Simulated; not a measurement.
# C₂H₆BN: single points with varied inputs, part 2 of 2

Gaussian basis; the settings change from run to run.

**6. wB97/6-31++G****

The input, in.yaml:

```yaml
crystal:
  periodic: [false, false, false]
  atoms:
    - {symbol: B, position_ang: [-1.299125, 0.615417, -0.531620]}
    - {symbol: C, position_ang: [-0.201679, -0.440320, -0.220301]}
    - {symbol: C, position_ang: [0.824616, -0.037812, 0.787514]}
    - {symbol: N, position_ang: [2.079204, -0.021752, 0.646961]}
    - {symbol: H, position_ang: [-1.901598, 0.573751, -1.563423]}
    - {symbol: H, position_ang: [-1.596741, 1.434943, 0.288129]}
    - {symbol: H, position_ang: [0.248542, -0.898794, -1.105484]}
    - {symbol: H, position_ang: [-0.840640, -1.225855, 0.235265]}
    - {symbol: H, position_ang: [0.425752, 0.308175, 1.747162]}
    - {symbol: H, position_ang: [2.344570, -0.358951, -0.281203]}
basis:
  gaussian: {orbitals: "6-31++G**"}
hamiltonian: {xc: {name: wB97}}
output: {forces: true}
```

Started as:

```bash
$ dft run in.yaml --threads 2 --pin off --events-out ev --progress --plain --max-ram 4352MiB
```

Standard output (excerpt; [...] marks lines left out):

```text
Functional definition: wB97
  name "wB97"
  cite "Chai & Head-Gordon, J. Chem. Phys. 128, 084106 (2008) doi:10.1063/1.2834918"
  cite "Becke, J. Chem. Phys. 107, 8554 (1997) doi:10.1063/1.475007"
[...]
  # The coefficients of nought are those of the uniform gas.
[...]
      + integral(e_c_pw_opposite_spin*poly(b97_u_opposite, 1, cos1, cos2, cos3, cos4))
1133 factors; their error is unknown
420 factors; integrals over basis functions are off by at most 1.9e-5 eV
[...]
mean field -4336.33221446 eV, -159.3572696098 hartree, gradient 8.8e-5 eV, S^2 0.000000; 0 other end points of the search recorded, 0 dependent functions left out
[...]
reference -4336.33218854 eV, -159.3572686572 hartree; 15, 15 occupied and 97, 97 virtual orbitals, 1133 factors
Total energy: -4336.33218854 eV, -159.3572686572 hartree
Atom 0 at    -1.299125     0.615417    -0.531620 Å, force    -0.122021     0.184893    -0.084729 eV/Å
Atom 1 at    -0.201679    -0.440320    -0.220301 Å, force    -0.075903    -0.313839    -0.051480 eV/Å
Atom 2 at     0.824616    -0.037812     0.787514 Å, force    -0.465842     0.082673     0.180361 eV/Å
Atom 3 at     2.079204    -0.021752     0.646961 Å, force     0.727936     0.030038     0.038156 eV/Å
Atom 4 at    -1.901598     0.573751    -1.563423 Å, force    -0.075465    -0.010686    -0.090615 eV/Å
Atom 5 at    -1.596741     1.434943     0.288129 Å, force    -0.029005     0.087851     0.093469 eV/Å
Atom 6 at     0.248542    -0.898794    -1.105484 Å, force     0.058164    -0.043140    -0.115050 eV/Å
Atom 7 at    -0.840640    -1.225855     0.235265 Å, force     0.014443    -0.030679    -0.001732 eV/Å
Atom 8 at     0.425752     0.308175     1.747162 Å, force    -0.022788     0.040378     0.115340 eV/Å
Atom 9 at     2.344570    -0.358951    -0.281203 Å, force    -0.009519    -0.027490    -0.083721 eV/Å
Dipole moment:    -0.444842    -0.216706    -0.278551 e Å
```

It took 5.5 s on 2 threads of Arm Neoverse V1, shared host.

Largest force 0.730 eV/Å, dipole 2.73 D.

**7. RPBE/ANO-RCC-VTZP**

Set apart from the defaults: D3(BJ) dispersion.

Changes to in.yaml since step 6:

```diff
@@ -14,4 +14,4 @@
 basis:
-  gaussian: {orbitals: "6-31++G**"}
-hamiltonian: {xc: {name: wB97}}
+  gaussian: {orbitals: ANO-RCC-VTZP}
+hamiltonian: {xc: {name: RPBE}, dispersion: d3bj}
 output: {forces: true}
```

The command is unchanged.

Standard output (excerpt; [...] marks lines left out):

```text
Functional definition: RPBE
  name "RPBE"
  cite "Hammer, Hansen & Nørskov, Phys. Rev. B 59, 7413 (1999) doi:10.1103/PhysRevB.59.7413"
  cite "Perdew, Burke & Ernzerhof, Phys. Rev. Lett. 77, 3865 (1996) doi:10.1103/PhysRevLett.77.3865"
[...]
1277 factors; their error is unknown
[...]
mean field -4340.86030298 eV, -159.5236737937 hartree, gradient 2.6e-5 eV, S^2 0.000000; 0 other end points of the search recorded, 0 dependent functions left out
[...]
reference -4340.86037029 eV, -159.5236762673 hartree; 15, 15 occupied and 189, 189 virtual orbitals, 1277 factors
Total energy: -4341.71512116 eV, -159.5550877825 hartree
Relativity: scalar
Atom 0 at    -1.299125     0.615417    -0.531620 Å, force    -0.061702     0.037731     0.010579 eV/Å
Atom 1 at    -0.201679    -0.440320    -0.220301 Å, force    -0.089387     0.008300    -0.130763 eV/Å
Atom 2 at     0.824616    -0.037812     0.787514 Å, force    -0.737989    -0.009174     0.178923 eV/Å
Atom 3 at     2.079204    -0.021752     0.646961 Å, force     1.017570     0.153334     0.201062 eV/Å
Atom 4 at    -1.901598     0.573751    -1.563423 Å, force    -0.052393    -0.001604    -0.131881 eV/Å
Atom 5 at    -1.596741     1.434943     0.288129 Å, force    -0.021081     0.084026     0.097821 eV/Å
Atom 6 at     0.248542    -0.898794    -1.105484 Å, force     0.087739    -0.089560    -0.156986 eV/Å
Atom 7 at    -0.840640    -1.225855     0.235265 Å, force    -0.122336    -0.126725     0.089452 eV/Å
Atom 8 at     0.425752     0.308175     1.747162 Å, force    -0.114123     0.069051     0.173911 eV/Å
Atom 9 at     2.344570    -0.358951    -0.281203 Å, force     0.093702    -0.125380    -0.332117 eV/Å
Dipole moment:    -0.353280    -0.213587    -0.224304 e Å
```

Run time: 7.5 s. Hardware: 2 threads of Arm Neoverse V1, shared host.

Largest force 1.049 eV/Å, dipole 2.26 D.

**8. B3LYP/x2c-TZVPPall**

Options: multiplicity 3, finite nuclei, D3(BJ) with three-body dispersion.

Changes to in.yaml since step 7:

```diff
@@ -14,4 +14,5 @@
 basis:
-  gaussian: {orbitals: ANO-RCC-VTZP}
-hamiltonian: {xc: {name: RPBE}, dispersion: d3bj}
+  gaussian: {orbitals: x2c-TZVPPall, nuclear_model: gaussian}
+magnetization: {spin_polarized: true, initial_magnetization: 2}
+hamiltonian: {xc: {name: B3LYP}, dispersion: d3bjatm}
 output: {forces: true}
```

Launched as before.

Standard output (excerpt; [...] marks lines left out):

```text
Functional definition: B3LYP
  name "B3LYP"
  cite "Stephens, Devlin, Chabalowski & Frisch, J. Phys. Chem. 98, 11623 (1994) doi:10.1021/j100096a001"
  cite "Becke, Phys. Rev. A 38, 3098 (1988) doi:10.1103/PhysRevA.38.3098"
  cite "Lee, Yang & Parr, Phys. Rev. B 37, 785 (1988) doi:10.1103/PhysRevB.37.785"
  cite "Vosko, Wilk & Nusair, Can. J. Phys. 58, 1200 (1980) doi:10.1139/p80-159"
[...]
1039 factors; their error is unknown
[...]
mean field -4335.97094719 eV, -159.3439932826 hartree, gradient 1.6e-5 eV, S^2 2.007719; 5 other end points of the search recorded, 0 dependent functions left out
[...]
reference -4335.97121061 eV, -159.3440029632 hartree; 16, 14 occupied and 192, 194 virtual orbitals, 1039 factors
Total energy: -4336.25728744 eV, -159.3545160927 hartree
Relativity: scalar
Atom 0 at    -1.299125     0.615417    -0.531620 Å, force     0.098589     0.790279     0.092841 eV/Å
Atom 1 at    -0.201679    -0.440320    -0.220301 Å, force    -0.615768    -1.079988    -0.382493 eV/Å
Atom 2 at     0.824616    -0.037812     0.787514 Å, force    -4.141151     1.901593     3.495242 eV/Å
Atom 3 at     2.079204    -0.021752     0.646961 Å, force     2.639632    -1.436276    -3.198195 eV/Å
Atom 4 at    -1.901598     0.573751    -1.563423 Å, force     0.146392     0.027439    -0.047577 eV/Å
Atom 5 at    -1.596741     1.434943     0.288129 Å, force    -0.020497    -0.184938    -0.062846 eV/Å
Atom 6 at     0.248542    -0.898794    -1.105484 Å, force    -0.050217     0.038763     0.030580 eV/Å
Atom 7 at    -0.840640    -1.225855     0.235265 Å, force     0.152258    -0.550865    -0.197527 eV/Å
Atom 8 at     0.425752     0.308175     1.747162 Å, force    -0.114652     0.011562    -0.241656 eV/Å
Atom 9 at     2.344570    -0.358951    -0.281203 Å, force     1.905413     0.482430     0.511631 eV/Å
Dipole moment:     0.132470    -0.211260    -0.129483 e Å
```

It took 19 s on 2 threads of Arm Neoverse V1, shared host; peak memory 0.49 GiB.

Largest force 5.743 eV/Å, dipole 1.35 D, ⟨S²⟩ 2.008.

**9. revPBE/cc-pVTZ-DK**

This run has unrestricted orbitals, D3(BJ) dispersion, the search for lower states set to light.

Changes to in.yaml since step 8:

```diff
@@ -14,5 +14,6 @@
 basis:
-  gaussian: {orbitals: x2c-TZVPPall, nuclear_model: gaussian}
-magnetization: {spin_polarized: true, initial_magnetization: 2}
-hamiltonian: {xc: {name: B3LYP}, dispersion: d3bjatm}
+  gaussian: {orbitals: cc-pVTZ-DK}
+magnetization: {spin_polarized: true, initial_magnetization: 0}
+hamiltonian: {xc: {name: revPBE}, dispersion: d3bj}
+scf: {lower_state_search: light}
 output: {forces: true}
```

The command is unchanged.

Standard output (excerpt; [...] marks lines left out):

```text
Functional definition: revPBE
  name "revPBE"
  cite "Zhang & Yang, Phys. Rev. Lett. 80, 890 (1998) doi:10.1103/PhysRevLett.80.890"
  cite "Perdew, Burke & Ernzerhof, Phys. Rev. Lett. 77, 3865 (1996) doi:10.1103/PhysRevLett.77.3865"
[...]
1081 factors; their error is unknown
[...]
mean field -4338.90249845 eV, -159.4517258042 hartree, gradient 4.3e-5 eV, S^2 0.000000; 0 other end points of the search recorded, 0 dependent functions left out
[...]
reference -4338.90254647 eV, -159.4517275689 hartree; 15, 15 occupied and 189, 189 virtual orbitals, 1081 factors
Total energy: -4339.34596520 eV, -159.4680229068 hartree
Relativity: scalar
Atom 0 at    -1.299125     0.615417    -0.531620 Å, force    -0.108409     0.057370    -0.021886 eV/Å
Atom 1 at    -0.201679    -0.440320    -0.220301 Å, force    -0.122790     0.011126    -0.125747 eV/Å
Atom 2 at     0.824616    -0.037812     0.787514 Å, force    -0.593280    -0.024325     0.164924 eV/Å
Atom 3 at     2.079204    -0.021752     0.646961 Å, force     0.998426     0.177191     0.280951 eV/Å
Atom 4 at    -1.901598     0.573751    -1.563423 Å, force    -0.066269     0.008674    -0.143449 eV/Å
Atom 5 at    -1.596741     1.434943     0.288129 Å, force    -0.038339     0.100014     0.099164 eV/Å
Atom 6 at     0.248542    -0.898794    -1.105484 Å, force     0.089236    -0.115647    -0.186396 eV/Å
Atom 7 at    -0.840640    -1.225855     0.235265 Å, force    -0.137287    -0.156993     0.089358 eV/Å
Atom 8 at     0.425752     0.308175     1.747162 Å, force    -0.114659     0.078045     0.208777 eV/Å
Atom 9 at     2.344570    -0.358951    -0.281203 Å, force     0.093372    -0.135454    -0.365695 eV/Å
Dipole moment:    -0.328877    -0.216989    -0.222723 e Å
```

Wall time 4.8 s (2 threads of Arm Neoverse V1, shared host).

Largest force 1.052 eV/Å, dipole 2.17 D, ⟨S²⟩ 0.000.

**10. revPBE0/cc-pVDZ**

Options: charge +1, multiplicity 2, the search for lower states set to light.

Changes to in.yaml since step 9:

```diff
@@ -14,6 +14,6 @@
 basis:
-  gaussian: {orbitals: cc-pVTZ-DK}
-magnetization: {spin_polarized: true, initial_magnetization: 0}
-hamiltonian: {xc: {name: revPBE}, dispersion: d3bj}
+  gaussian: {orbitals: cc-pVDZ}
+total_charge: 1
+magnetization: {spin_polarized: true, initial_magnetization: 1}
+hamiltonian: {xc: {name: revPBE0}}
 scf: {lower_state_search: light}
-output: {forces: true}
```

Launched as before.

Standard output (excerpt; [...] marks lines left out):

```text
Functional definition: revPBE0
  name "revPBE0"
  cite "Zhang & Yang, Phys. Rev. Lett. 80, 890 (1998) doi:10.1103/PhysRevLett.80.890"
  cite "Adamo & Barone, J. Chem. Phys. 110, 6158 (1999) doi:10.1063/1.478522"
  cite "Perdew, Burke & Ernzerhof, Phys. Rev. Lett. 77, 3865 (1996) doi:10.1103/PhysRevLett.77.3865"
[...]
1078 factors; their error is unknown
[...]
mean field -4325.56728335 eV, -158.9616656881 hartree, gradient 2.3e-5 eV, S^2 0.760728; 2 other end points of the search recorded, 0 dependent functions left out
reference -4325.56731221 eV, -158.9616667488 hartree; 15, 14 occupied and 71, 72 virtual orbitals, 1078 factors
Total energy: -4325.56731221 eV, -158.9616667488 hartree
```

It took 3 s on 2 threads of Arm Neoverse V1, shared host.

⟨S²⟩ 0.761.

**11. The runs in one table**

```csv
level,charge,multiplicity,geometry,functions,energy (eV),time
rPW86-PBE/x2c-TZVPPall,0,1,shaken,208,-4347.236,7 s
PBE-QIDH/cc-pVTZ,0,1,shaken,204,-4331.730,5.5 s
B2GP-PLYP/6-31++G**,0,1,"relaxed, point charge",112,-4331.384,22 s
BLYP/cc-pVTZ,0,1,shaken,204,-4332.318,3 s
wB97/6-31++G**,0,1,relaxed,112,-4336.332,5.5 s
RPBE/ANO-RCC-VTZP,0,1,relaxed,204,-4341.715,7.5 s
B3LYP/x2c-TZVPPall,0,3,relaxed,208,-4336.257,19 s
revPBE/cc-pVTZ-DK,0,1,relaxed,204,-4339.346,4.8 s
revPBE0/cc-pVDZ,1,2,relaxed,86,-4325.567,3 s
```

**12. Summary of results**

This closing draws on all 2 parts.

| quantity | value |
| --- | --- |
| runs | 9 |
| quickest | revPBE0/cc-pVDZ, 3 s |
| slowest | B2GP-PLYP/6-31++G**, 22 s |
| spread of total energies, same state and geometry | 5.4 eV |
| dipole, same state and geometry | 2.17 to 2.73 D |

Run time spans a factor of 7, from revPBE0/cc-pVDZ to B2GP-PLYP/6-31++G**. The jobs differ in tasks and options as well as level. Total energies at one charge and spin differ by 5 eV between levels, so only differences within one level mean anything. At the PBE0-D4/def2-TZVP geometry and in the same state, runs without warnings or point charges leave forces up to 1.05 eV/Å (revPBE/cc-pVTZ-DK), against 11.1 eV/Å where the atoms were moved. At that geometry and state the dipole changes by 25 % between the lowest and highest value.
